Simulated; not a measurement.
# MgS: under pressure

Aim: for MgS, relax to small forces and stress and follow cell and modes under pressure.

Computed with an electronic-structure code (DFT PBEsol, scalar-relativistic, plane waves, PAW, unless a step's input says otherwise).

2 further runs of the same task are left out: 2 set aside as unsound or not needed.

## (1) The structure to begin with

The structure is cubic, space group F-43m (No. 216). The conventional cell has a = 5.652 Å, b = 5.652 Å, c = 5.652 Å, α = 90.00°, β = 90.00°, γ = 90.00°. Mg (site symmetry -43m) is surrounded by 4 S at 2.45 Å. Around S (site symmetry -43m) lie 4 Mg at 2.45 Å.

Structure file:

```
CELL_PARAMETERS angstrom
0.00000 2.82589 2.82589
2.82589 0.00000 2.82589
2.82589 2.82589 0.00000
ATOMIC_POSITIONS crystal
Mg 0.00000 0.00000 0.00000
S 0.75000 0.75000 0.75000
```

It goes back to an entry of the Materials Project, which need not be the stable form.

This cell was relaxed beforehand with the same method: volume 22.57 Å³/atom, gap on the mesh 3.32 eV.

## (2) A stricter relaxation

Response runs need a geometry at rest under their own mesh and occupations; hence this stricter relaxation.

input.yaml

```yaml
crystal:
  lattice:
    - [0.0, 2.825892037, 2.825892037]
    - [2.825892037, 0.0, 2.825892037]
    - [2.825892037, 2.825892037, 0.0]
  atoms:
    - { symbol: Mg, position: [0.0, 0.0, 0.0] }
    - { symbol: S, position: [0.75, 0.75, 0.75] }
basis:
  ecutwfc: 420
kpoints:
  mp_grid: { grid: [8, 8, 8] }
hamiltonian:
  xc: pbesol
scf:
  occupations: { method: fixed }
output:
  forces: true
  stress: true
  eigenvalues: true
relax:
  adjacent_minimum: "off"
  f_tol: 0.001
  max_steps: 60
  cell: { stress_tol: 0.01 }
```

Command:

```sh
dft run input.yaml --threads 1 --pin off --max-ram 1228MiB --backend cpu --events-out ev --progress --plain --runs-dir out
```

Log (excerpt; [...] marks lines left out):

```text
Warning: RAYON_NUM_THREADS=1 ignored (pool sized by the plan → 1); use --threads N
[...]
Pseudopotentials: kind: paw
Pseudopotential: Mg, paw, valence charge 10, recommended cutoff 420 eV (normal), Mg.paw
Pseudopotential: S, paw, valence charge 6, recommended cutoff 420 eV (normal), S.paw
Functional definition: PBEsol
[...]
Crystal: 2 atoms, lattice volume = 45.133 Å³
Basis set: ecut = 420 eV, 893 PW (Γ), exchange–correlation on 54×54×54 points (8 copies of the dense FFT grid, shifted against one another)
Bands: 12, of which v1, the nominal top of the filled ones, is band 8 counted from 1 (7 counted from 0)
Symmetry: 24 space group operations
Space group: F-43m (ITA 216), of the structure as read, at distance tolerance 3.6e-5 Å
k-points: 29 of 512 (time reversal used)
[...]
SCF iter   1: F=—  HF=-2799.765075 eV  |F-HF|=—  |Δ(HF+E_count)|=         —  Δρ=3.21e-3  dr2=7.56e-3  ethr=1.77e-3  ⟨swp⟩=5.3  Hψ=1891  notcnv=0  defer=53
[...]
relax step   1: F+E_penalty+E_count = -2799.76199166 eV  Δ(F+E_penalty+E_count) = +0.000e0 eV  max|allowed force component| = 1.365e-16 eV/Å  Δτ_max = 0.0000 Å  P = +0.001 GPa  Ω = 45.133 Å³  (6 SCF iters, dr2 threshold 1.00e-7 eV, accepted)
[...]
relax step   2: F+E_penalty+E_count = -2799.76199166 eV  Δ(F+E_penalty+E_count) = -1.505e-10 eV  max|allowed force component| = 1.203e-16 eV/Å  Δτ_max = 0.0000 Å  P = +0.001 GPa  Ω = 45.133 Å³  stress off target by 1.42e-3 GPa  SCF on the basis re-selected at this cell (its energy is not [...]
SCF converged after 7 iterations
Free energy (F): -2799.761992 eV
[...]
E sigma→0 (E₀):  -2799.761992 eV
Fermi energy:    3.110750 eV
[...]
--- Forces (eV/Å), atoms counted from 1 ---
  atom   1  Mg    -0.00000000     0.00000000     0.00000000
  atom   2  S      0.00000000    -0.00000000     0.00000000
[...]
--- Stress (GPa, compression-positive) ---
        0.001423       0.000000      -0.000000
        0.000000       0.001423       0.000000
       -0.000000       0.000000       0.001423
  P = ⅓ Tr σ = 0.0014 GPa (0.014 kbar)
--- Band table (eV; the first three rows and the last of 29) ---
  k-point 0: bands = ["-70.2736", "-37.2171", "-37.2171", "-37.2171", "-8.1765", "3.1107", "3.1107", "3.1107", "6.4304", "10.9645", "10.9645", "10.9645"]
[...]
--- Relaxed structure (1 steps of the walk, 1 accepted, 1 SCFs on fresh bases) ---
  F+E_penalty+E_count = -2799.76199166 eV   max|allowed force component| = 1.203e-16 eV/Å   (the final SCF, on the basis selected at the relaxed cell)
  cell:  # Å, volume = 45.1333 Å³
    - [0.0, 2.825892037, 2.825892037]
    - [2.825892037, 0.0, 2.825892037]
    - [2.825892037, 2.825892037, 0.0]
  atoms:
    - { symbol: Mg, position: [0.0, 0.0, 0.0] }
    - { symbol: S, position: [0.7500000000000001, 0.7500000000000001, 0.7500000000000001] }
```

It took 7.1 s on 1 thread of an Arm CPU, shared host; peak memory 0.28 GiB.

The steps of the relaxation:

| step | E - E(step 1) (eV/cell) | largest force component (eV/Å) | pressure (GPa) | volume (Å³) |
| --- | --- | --- | --- | --- |
| 1 | 0.0000 | 0.0000 | 0.00 | 45.13 |
| 2 | 0.0000 | 0.0000 | 0.00 | 45.13 |

Step 1 is the start. Step 2 repeats the geometry before it on a plane-wave basis chosen anew for that cell, so its energy need not be comparable with the rows above.

Lengths and angles in the start's conventional setting:

|  | before | after | change |
| --- | --- | --- | --- |
| a (Å) | 5.652 | 5.652 | 0.0 % |
| b (Å) | 5.652 | 5.652 | 0.0 % |
| c (Å) | 5.652 | 5.652 | 0.0 % |
| volume (Å³/atom) | 22.57 | 22.57 | 0.0 % |
| shortest distance (Å) | 2.447 | 2.447 | 0.0 % |
| space group (0.01 Å) | F-43m | F-43m | same |

Forces and stress were held to the start's 24 operations: a distortion of lower symmetry was not tested.

## (3) The cell under 1 GPa

At a set pressure the run lowers the enthalpy E + PV, so the energy alone may rise along the way.

input.yaml: that of step 2 with these lines changed.

```diff
@@ -20,2 +20,6 @@
   eigenvalues: true
+  write_density: true
+  write_potential: true
+  elf: true
+  volumetric_format: npy
 relax:
@@ -24,2 +28,2 @@
   max_steps: 60
-  cell: { stress_tol: 0.01 }
+  cell: { stress_tol: 0.02, p_target: 1.0 }
```

Command:

```sh
dft run input.yaml --threads 1 --pin off --max-ram 1228MiB --backend cpu --events-out ev --progress --plain --runs-dir out
```

Log (excerpt; [...] marks lines left out):

```text
Warning: RAYON_NUM_THREADS=1 ignored (pool sized by the plan → 1); use --threads N
[...]
[... 4 set-up lines as earlier in the session ...]
[...]
Crystal: 2 atoms, lattice volume = 45.133 Å³
Basis set: ecut = 420 eV, 893 PW (Γ), exchange–correlation on 54×54×54 points (8 copies of the dense FFT grid, shifted against one another)
Bands: 12, of which v1, the nominal top of the filled ones, is band 8 counted from 1 (7 counted from 0)
[... 2 set-up lines as earlier in the session ...]
k-points: 29 of 512 (time reversal used)
[...]
--- Stress (GPa, compression-positive) ---
        1.007483      -0.000000      -0.000000
       -0.000000       1.007483       0.000000
       -0.000000       0.000000       1.007483
  P = ⅓ Tr σ = 1.0075 GPa (10.075 kbar)
--- Band table (eV; the first three rows and the last of 29) ---
  k-point 0: bands = ["-70.0817", "-37.0256", "-37.0256", "-37.0256", "-8.0921", "3.2524", "3.2524", "3.2524", "6.6542", "11.1472", "11.1472", "11.1472"]
[...]
--- Relaxed structure (3 steps of the walk, 3 accepted, 1 SCFs on fresh bases) ---
  F+E_penalty+E_count = -2799.75965036 eV   max|allowed force component| = 8.211e-17 eV/Å   (the final SCF, on the basis selected at the relaxed cell)
  cell:  # Å, volume = 44.3795 Å³
    - [1.8725492220891293e-33, 2.8100711191713432, 2.8100711191713432]
    - [2.8100711191713432, 7.64305804934344e-35, 2.8100711191713432]
    - [2.8100711191713432, 2.8100711191713432, 6.369215041119542e-35]
  atoms:
    - { symbol: Mg, position: [-2.7403181780001635e-34, 1.0932875632435884e-34, -1.0932875632435884e-34] }
    - { symbol: S, position: [0.7500000000000001, 0.7500000000000001, 0.7500000000000001] }
```

Wall time 13 s (1 thread of an Arm CPU, shared host); peak memory 0.29 GiB.

Step by step:

| step | energy from step 1 (eV/cell) | largest force component (eV/Å) | pressure (GPa) | volume (Å³) |
| --- | --- | --- | --- | --- |
| 1 | 0.0000 | 0.0000 | 0.00 | 45.13 |
| 2 | 0.0011 | 0.0000 | 0.69 | 44.61 |
| 3 | 0.0023 | 0.0000 | 1.01 | 44.38 |
| 4 | 0.0023 | 0.0000 | 1.01 | 44.38 |

Step 1 is the start. Step 4 repeats the geometry before it on a plane-wave basis chosen anew for that cell, so its energy need not be comparable with the rows above.

Lengths and angles in the start's conventional setting:

«Before» is this run's own start.

|  | before | after | change |
| --- | --- | --- | --- |
| a (Å) | 5.652 | 5.620 | -0.6 % |
| b (Å) | 5.652 | 5.620 | -0.6 % |
| c (Å) | 5.652 | 5.620 | -0.6 % |
| volume (Å³/atom) | 22.57 | 22.19 | -1.7 % |
| shortest distance (Å) | 2.447 | 2.434 | -0.6 % |
| space group (0.01 Å) | F-43m | F-43m | same |

The run keeps the 24 symmetry operations of the start, so it could not have lowered the symmetry.

The maps below are laid out on this run's own conventional cell (a, b, c = 5.620, 5.620, 5.620 Å).

Density in a lattice plane of the grid's cell (edges 5.62 and 5.62 Å, at 0.000 of the third edge), which holds Mg.

Ten even steps from '0' (0.02 e/Å³) to '9' (31.41 e/Å³):
```
531000000000000000000013
100000000000000000000000
000000000000000000000000
000000000000000000000000
000000000000000000000000
000000000000000000000000
000000000000000000000000
000000000000100000000000
000000000013531000000000
000000000026962000000000
000000000013531000000000
000000000000100000000000
000000000000000000000000
000000000000000000000000
000000000000000000000000
000000000000000000000000
000000000000000000000000
100000000000000000000000
531000000000000000000013
962000000000000000000026
```
Columns run along the first of these edges and rows up along the second, over one cell in 24 and 20 even steps from the bottom left corner. Atoms in the plane (fractional): Mg at (0.00, 0.00), Mg at (0.50, 0.50).

ELF in the same plane.

Ten even steps from ' ' (0.01) to '@' (0.68):
```
==++++::  ..::....              ....::..  ::++++
++==::  ..==++==::..          ..::==++==..  ::==
      ::++%%%%##++--..      ..--++##%%%%++::    
    ::++%%@@@@%%##++::..  ..::++##%%@@@@%%++::  
....--**%%@@@@@@%%**--......--**%%@@@@@@%%**--..
  ..::++##%%@@@@%%++::..  ..::++%%@@@@%%##++::..
    ..--++##%%%%++::          ::++%%%%##++--..  
      ..::==++==..  ::==++==::  ..==++==::..    
        ....::..  ::++++==++++::  ..::....      
            ..    --++--::--++--    ..          
        ....::..  ::++++==++++::  ..::....      
      ..::==++==..  ::==++==::  ..==++==::..    
    ..--++##%%%%++::          ::++%%%%##++--..  
  ..::++##%%@@@@%%++::      ::++%%@@@@%%##++::..
....--**%%@@@@@@%%**--......--**%%@@@@@@%%**--..
  ..::++%%@@@@%%##++::..  ..::++##%%@@@@%%++::..
      ::++%%%%##++--..      ..--++##%%%%++::    
++==::  ..==++==::..          ..::==++==..  ::==
==++++::  ..::....              ....::..  ::++++
::--++--    ..                      ..    --++--
```
Columns run along the first of these edges and rows up along the second, over one cell in 24 and 20 even steps from the bottom left corner. Atoms in the plane (fractional): Mg at (0.00, 0.00), Mg at (0.50, 0.50).

Both are smooth fields of the valence electrons: close to the nuclei they are not physical.

Outside the cores ELF peaks at 0.90 on the S–Mg line, 0.8 Å from S.

## (4) Phonons at Γ at 1 GPa

input.yaml

```yaml
crystal:
  lattice:
    - [0.0, 2.8100711192, 2.8100711192]
    - [2.8100711192, 0.0, 2.8100711192]
    - [2.8100711192, 2.8100711192, 0.0]
  atoms:
    - { symbol: Mg, position: [0.0, 0.0, 0.0] }
    - { symbol: S, position: [0.75, 0.75, 0.75] }
basis:
  ecutwfc: 420
kpoints:
  mp_grid: { grid: [8, 8, 8] }
hamiltonian:
  xc: pbesol
scf:
  occupations: { method: fixed }
output:
  eigenvalues: true
phonons:
  method: dfpt
  dielectric: true
  rigid_motions: translations
  eigenvectors: true
```

Command:

```sh
dft run input.yaml --threads 1 --pin off --max-ram 1228MiB --backend cpu --events-out ev --progress --plain --runs-dir out
```

Log:

```text
Warning: RAYON_NUM_THREADS=1 ignored (pool sized by the plan → 1); use --threads N
Engine: dft, aarch64-unknown-linux-gnu
[... 4 set-up lines as earlier in the session ...]
  exchange = pbesol_x
  correlation = pbesol_c
Crystal: 2 atoms, lattice volume = 44.379 Å³
Basis set: ecut = 420 eV, 893 PW (Γ), exchange–correlation on 54×54×54 points (8 copies of the dense FFT grid, shifted against one another)
Bands: 12, of which v1, the nominal top of the filled ones, is band 8 counted from 1 (7 counted from 0)
[... 1 set-up line as earlier in the session ...]
k-points: 95 of 512 (irreducible under 4 space group operations, time reversal used)
Non-local potential: Mg, projectors of the file, l = 0: 3, l = 1: 2, l = 2: 1
Non-local potential: S, projectors of the file, l = 0: 2, l = 1: 2, l = 2: 2
PAW form: soft (Blöchl's): semilocal exchange-correlation on the pseudo side does not see the compensation charge
PAW frozen core: Mg, regenerated for the run's functional, and the local potential with it (the file was generated under x = pbe(κ = 0.804, μ = 0.2195149727645171), c = pbe(β = 0.06672455060314922))
PAW frozen core: S, regenerated for the run's functional, and the local potential with it (the file was generated under x = pbe(κ = 0.804, μ = 0.2195149727645171), c = pbe(β = 0.06672455060314922))
PAW one-centre angular grid: Mg, 110 points (default); XC on 64 Gauss nodes
PAW one-centre angular grid: S, 110 points (default); XC on 64 Gauss nodes
Initial density: superposition of atomic densities (neutral atoms: chi_scale 0, normalization atom), corrected by the library's trained network
Initial wavefunctions: pseudopotential atomic-orbital guess
Functional: x = pbesol(κ = 0.804, μ = 0.12345679012345678), c = pbesol(β = 0.046)
SCF iter   1: F=—  HF=-2799.762743 eV  |F-HF|=—  |Δ(HF+E_count)|=         —  Δρ=3.17e-3  dr2=7.16e-3  ethr=1.77e-3  ⟨swp⟩=5.2  Hψ=6214  notcnv=0  defer=183
preconditioner: auto → none  [insulator: Δε(μ)=3.358 eV  Ē_g=11.105 eV  n_scr=14 (ndim 8)  ℏωp=15.8 eV  f_vac=0.014  ε∞_Penn≈3.0]
SCF iter   2: F=—  HF=-2799.759633 eV  |F-HF|=—  |Δ(HF+E_count)|=   3.11e-3  Δρ=9.59e-4  dr2=2.56e-4  ethr=4.47e-5  ⟨swp⟩=2.1  Hψ=2436  notcnv=0  defer=184
SCF iter   3: F=—  HF=-2799.759635 eV  |F-HF|=—  |Δ(HF+E_count)|=   1.61e-6  Δρ=3.24e-4  dr2=3.09e-5  ethr=1.60e-6  ⟨swp⟩=2.0  Hψ=1973  notcnv=0  defer=184
SCF iter   4: F=—  HF=-2799.759650 eV  |F-HF|=—  |Δ(HF+E_count)|=   1.48e-5  Δρ=5.78e-5  dr2=8.33e-7  ethr=1.93e-7  ⟨swp⟩=1.9  Hψ=1380  notcnv=0  defer=90
SCF iter   5: F=—  HF=-2799.759650 eV  |F-HF|=—  |Δ(HF+E_count)|=   8.41e-7  Δρ=4.74e-6  dr2=7.00e-9  ethr=5.20e-9  ⟨swp⟩=2.0  Hψ=1382  notcnv=0  defer=1
SCF iter   6: F=—  HF=-2799.759650 eV  |F-HF|=—  |Δ(HF+E_count)|=   1.19e-8  Δρ=1.11e-6  dr2=6.77e-10  ethr=4.37e-11  ⟨swp⟩=2.0  Hψ=1520  notcnv=0  defer=1
SCF iter   7: F=-2799.759650 eV  HF=-2799.759650 eV  |F-HF|=1.36e-12  |Δ(HF+E_count)|=  9.09e-13  Δρ=1.22e-7  dr2=7.78e-12  ethr=1.00e-12  ⟨swp⟩=8.0  Hψ=6683  notcnv=0
SCF 1 converged in 7 iterations: F = -2799.759650 eV  dr2 = 7.78e-12
DFPT response loops at Γ: preconditioner auto → none (the input reference at scf.mixing.eps_inf says where Resta's filter doesn't serve); β = 0.50; Broyden in place of MSR1
── the response to a field inside a basis, on 8×8×8 k-points: an SCF that follows is theirs, and a resumed run solves both again ──
Bands: 9, of which v1, the nominal top of the filled ones, is band 8 counted from 1 (7 counted from 0)
k-points: 60 of 512 (irreducible under 6 space group operations, time reversal used)
Initial density: handed on by an earlier stage of this run
Initial wavefunctions: pseudopotential atomic-orbital guess (no wavefunctions were taken with the density)
Eigensolver: Dense (60 Hₖ)
SCF iter   1: F=—  HF=-2799.758537 eV  |F-HF|=—  |Δ(HF+E_count)|=         —  Δρ=7.96e-5  dr2=3.79e-7  ethr=1.00e-1
preconditioner: auto → none  [insulator: Δε(μ)=3.622 eV  Ē_g=8.971 eV  n_scr=14 (ndim 8)  ℏωp=15.8 eV  f_vac=0.012  ε∞_Penn≈4.1]
SCF iter   2: F=-2799.758539 eV  HF=-2799.758538 eV  |F-HF|=3.63e-7  |Δ(HF+E_count)|=   1.04e-6  Δρ=4.02e-5  dr2=9.55e-8  ethr=2.37e-9
SCF 1 converged in 2 iterations: F = -2799.758539 eV  dr2 = 9.55e-8
DFPT response loops at Γ: mixed as the last ones told, above
SCF converged after 7 iterations
Free energy (F): -2799.759650 eV
Harris-Foulkes:  -2799.759650 eV  (|F-HF|=1.36e-12)
Internal energy: -2799.759650 eV  (E = F + TS)
E sigma→0 (E₀):  -2799.759650 eV
Fermi energy:    3.252412 eV
--- Per-component energies (eV) ---
  E_band       = -366.010568
  E_kinetic    = 184.146863
  E_local      = -1873.322686  (includes V_loc(G=0)·N_el)
  E_nonlocal   = 124.476542
  E_hartree    = 677.953866
  E_xc         = -125.734840
  E_vxc        = -125.792426  (∫ρ·V_xc dr)
  E_paw        = -865.316420  (= ΣΔE_a)
  E_vpaw       = -31.426602  (= ΣTr[D̂ρ^β])
  E_aug_tail   = 0.000001  (compensation charges beyond the density's cutoff)
  E_ewald      = -922.083786
  E_core_change = 0.120812  (= ΣΔE_core)
  E_smearing   = -0.000000  (= −TS)
  E_closure    = -0.000000  (closes the sum)
  Σ components = -2799.759650   (vs F -2799.759650, Δ=0.00e0)
--- Band table (eV; the first three rows and the last of 95) ---
  k-point 0: bands = ["-70.0817", "-37.0256", "-37.0256", "-37.0256", "-8.0921", "3.2524", "3.2524", "3.2524", "6.6542", "11.1472", "11.1472", "11.1472"]
  k-point 1: bands = ["-70.0817", "-37.0260", "-37.0256", "-37.0256", "-7.9989", "2.5400", "3.1974", "3.1974", "7.3338", "10.9619", "11.3284", "11.3284"]
  k-point 2: bands = ["-70.0817", "-37.0271", "-37.0258", "-37.0258", "-7.7568", "1.3243", "3.0735", "3.0735", "8.1886", "11.0092", "11.3516", "11.3516"]
  k-point 94: bands = ["-70.0816", "-37.0279", "-37.0273", "-37.0267", "-7.1142", "0.8894", "1.3275", "1.8590", "8.6444", "11.2444", "11.3257", "11.7438"]
--- Phonons (Γ-DFPT): 2 representative perturbations + reference, on 95 of 512 k-points (Σ response iterations 6) ---
  k mesh reduced under 4 symmetry operations, with k and −k counted as one. Each operation leaves every solved perturbation unchanged. A smaller set is not considered because the run solves the response to a homogeneous field
  ASR residual: 5.442e-5 → 0.000e0 eV/Å²; symmetrization residual: 4.091e-6 eV/Å²
  ASR residual per site (eV/Å²): 3.26e-5 5.44e-5
  Γ frequencies (cm⁻¹): 0.00 0.00 0.00 341.17 341.17 341.17
  ε∞ (high-frequency dielectric tensor):
        4.148512     0.000000    -0.000000
        0.000000     4.148512     0.000000
       -0.000000     0.000000     4.148512
  ε⁰ (static dielectric tensor: ions relaxed, cell fixed):
        6.580064     0.000000    -0.000000
        0.000000     6.580064     0.000000
       -0.000000     0.000000     6.580064
  ε⁰ − ε∞ (ionic part):
        2.431552     0.000000    -0.000000
        0.000000     2.431552     0.000000
       -0.000000     0.000000     2.431552
  softest optical mode at Γ: 341.17 cm⁻¹; the repairs (sum rule, projections) moved no ω² at Γ by more than (0.86 cm⁻¹)²
  Born effective charges Z* (e; rows j = field, columns β = displacement):
    site 0:
         1.87851    0.00000   -0.00000
         0.00000    1.87851    0.00000
        -0.00000    0.00000    1.87851
    site 1:
        -1.87851   -0.00000    0.00000
        -0.00000   -1.87851   -0.00000
         0.00000   -0.00000   -1.87851
  Z* charge neutrality: 2.309e-4 e pre-enforcement
  solved inside a basis spanned on kpoints, on 8×8×8 k-points, its susceptibility summed on 12×12×12: ε∞ is read to err by 9.6e-3, Z* by 1.1e-2 e (field_mesh: kpoints solves on kpoints); Z* is corrected for what the basis lacks
  optical modes at Γ without the LO–TO term, one row a degenerate level:
      ω (cm⁻¹)  modes    IR ((D/Å)²/amu)
        341.17      3            17.6669
  optical modes at Γ + LO–TO along q̂ = [1.0000, 0.0000, 0.0000]:
      ω (cm⁻¹)  modes    IR ((D/Å)²/amu)
        341.17      2            11.7779
        429.67      1             5.8890
  optical modes at Γ + LO–TO along q̂ = [0.0000, 1.0000, 0.0000]:
      ω (cm⁻¹)  modes    IR ((D/Å)²/amu)
        341.17      2            11.7779
        429.67      1             5.8890
  optical modes at Γ + LO–TO along q̂ = [0.0000, 0.0000, 1.0000]:
      ω (cm⁻¹)  modes    IR ((D/Å)²/amu)
        341.17      2            11.7779
        429.67      1             5.8890
```

It took 70 s on 1 thread of an Arm CPU, shared host; peak memory 0.45 GiB.

The optical modes at Γ, the three translations left out and without the macroscopic field of LO modes (i: imaginary):

```csv
cm⁻¹,meV,modes,IR intensity ((D/Å)²/amu)
341,42.3,3,17.67
```

Born effective charges (e), diagonal parts, one row a distinct site:

```csv
atom,Z*xx,Z*yy,Z*zz,mean
Mg1,1.88,1.88,1.88,1.88
S2,-1.88,-1.88,-1.88,-1.88
```

Each polar mode adds Δε = (4.92064×10⁷/V)·S/ν² along x (S its oscillator strength in e²/amu, ν in cm⁻¹, V = 44.38 Å³):

```csv
ν (cm⁻¹),S_xx,Δε
341.2,0.2553,2.43
```

The sum is 2.43; with ε∞,xx = 4.15 that makes 6.58, and the run's static tensor has 6.58.

For a wave vector along x the longitudinal modes lie at 430 cm⁻¹. The Lyddane–Sachs–Teller product Π(ν_LO/ν_TO)² = 1.59 matches ε0/ε∞ = 1.59.

## (5) The pressures side by side

– marks what wasn't computed in this session; modes, where two pressures or more have them, stand by rank, without the LO field. With fixed occupations a gap that closes under pressure can go unseen.

|  | 0 GPa | 1 GPa |
| --- | --- | --- |
| volume (Å³/atom) | 22.57 | 22.19 |
| gap on the mesh (eV) | 3.32 | 3.40 |
| ε∞, mean | – | 4.15 |
| ε0, mean | – | 6.6 |

## (6) What came out

| quantity | value |
| --- | --- |
| optical modes at Γ (without the LO field) at 1 GPa | 341 cm⁻¹ |
| ε∞, principal values at 1 GPa | 4.15 |
| volume at 1 GPa | 0.983 of that at rest |

What this shows: All optical modes at Γ at 1 GPa are real, so no distortion that keeps the cell lowers the energy to second order; that says nothing of other wave vectors. At 1 GPa the volume is 1.7 % smaller. The gap on the mesh goes from 3.32 to 3.40 eV.

The gaps are Kohn-Sham values of a semilocal functional, not quasiparticle or optical gaps. Such gaps usually fall short of the measured ones.
